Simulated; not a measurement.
**ErGaP2: from a guess to a relaxed structure**

The task: take a trial cell of ErGaP2 to zero force and stress.

Program: an electronic-structure code. Level of theory: DFT PBE, scalar-relativistic, plane waves, PAW; 4f electrons in the core of a trivalent norm-conserving potential. These are calculated values, not measurements.

## 1. The structure to begin with

It takes space group P-6m2 (No. 187, hexagonal). The conventional cell has a = 3.216 Å, b = 3.216 Å, c = 8.728 Å, α = 90.00°, β = 90.00°, γ = 120.00°. Around Er (site symmetry -6m2) lie 6 P at 2.41 Å. Around Ga (site symmetry -6m2) lie 2 P at 2.83 Å and 6 Ga at 3.22 Å. P (site symmetry 3m) has 3 Er at 2.41 Å and 1 Ga at 2.83 Å as nearest neighbours.

As a file:

```
Er Ga P
1.0
     3.21613    0.00000    0.00000
    -1.60807    2.78525    0.00000
     0.00000    0.00000    8.72801
Er Ga P
1 1 2
Direct
  0.00000 0.00000 0.50000
  0.66667 0.33333 0.00000
  0.66667 0.33333 0.32474
  0.66667 0.33333 0.67526
```

A structure generator made this guess: species swapped into a database cell of TaPbSe2 (P-6m2, No. 187), with Er on the Ta sites, Ga on the Pb sites and P on the Se sites. Lengths come from tabulated atomic sizes and are only a guess.

## 2. A first look at the guess

Input file input.yaml:

```yaml
crystal:
  lattice:
    - [3.21613181, 0.0, 0.0]
    - [-1.6080659, 2.78525185, 0.0]
    - [0.0, 0.0, 8.7280142]
  atoms:
    - { symbol: Er, position: [0.0, 0.0, 0.5] }
    - { symbol: Ga, position: [0.66666667, 0.33333333, 0.0] }
    - { symbol: P, position: [0.66666667, 0.33333333, 0.32474416] }
    - { symbol: P, position: [0.66666667, 0.33333333, 0.67525584] }
basis:
  ecutwfc: 770
kpoints:
  mp_grid: { grid: [6, 6, 2] }
hamiltonian:
  xc: pbe
  pseudopotentials:
    kind: paw
    paw: { Er: "pseudopotentials/pbe/nc/lanthanide_3plus/Er.nc.paw" }
scf:
  occupations: { method: gaussian, width: 0.1 }
  lower_state_search: "off"
output:
  forces: true
  stress: true
  eigenvalues: true
```

The run is started by

```
$ dft run input.yaml --threads 1 --pin off --max-ram 2560MiB --backend cpu --events-out ev --progress --plain --runs-dir out
```

The log of the run (excerpt; [...] marks lines left out):

```text
[...]
SCF converged after 12 iterations
Free energy (F): -6519.956564 eV
[...]
E sigma→0 (E₀):  -6519.940965 eV
Entropy (-TS):   -0.031199 eV (-7.800 meV/atom)
Fermi energy:    9.375084 eV
[...]
--- Forces (eV/Å), atoms counted from 1 ---
  atom   1  Er    -0.00000000     0.00000000    -0.00000000
  atom   2  Ga     0.00000000    -0.00000000     0.00000000
  atom   3  P     -0.00000000    -0.00000000    -5.88958911
  atom   4  P      0.00000000    -0.00000000     5.88958911
[...]
--- Stress (GPa, compression-positive) ---
       27.627931      -0.000000       0.000000
        0.000000      27.627931       0.000000
        0.000000       0.000000      25.458616
  P = ⅓ Tr σ = 26.9048 GPa (269.048 kbar)
--- Band table (eV; the first three rows and the last of 14) ---
  k-point 0: bands = ["-39.3614", "-14.1276", "-13.1546", "-13.1546", "-5.5541", "-5.5476", "-5.5476", "-5.4506", "-5.4506", "-2.7066", "-0.4215", "1.4933", "5.3042", "7.3195", "8.8463", "8.8463", "10.3710", "10.3710", "12.5473", "13.8466", "15.0846"]
[...]
```

It took 6.8 s on 1 thread of Arm Neoverse V1, shared host; peak memory 0.34 GiB.

From the probe: pressure 26.9 GPa, largest force 5.89 eV/Å, gap on this mesh none (metal). A cheap, loose relaxation comes first.

(Part 1 of 3 ends here.)
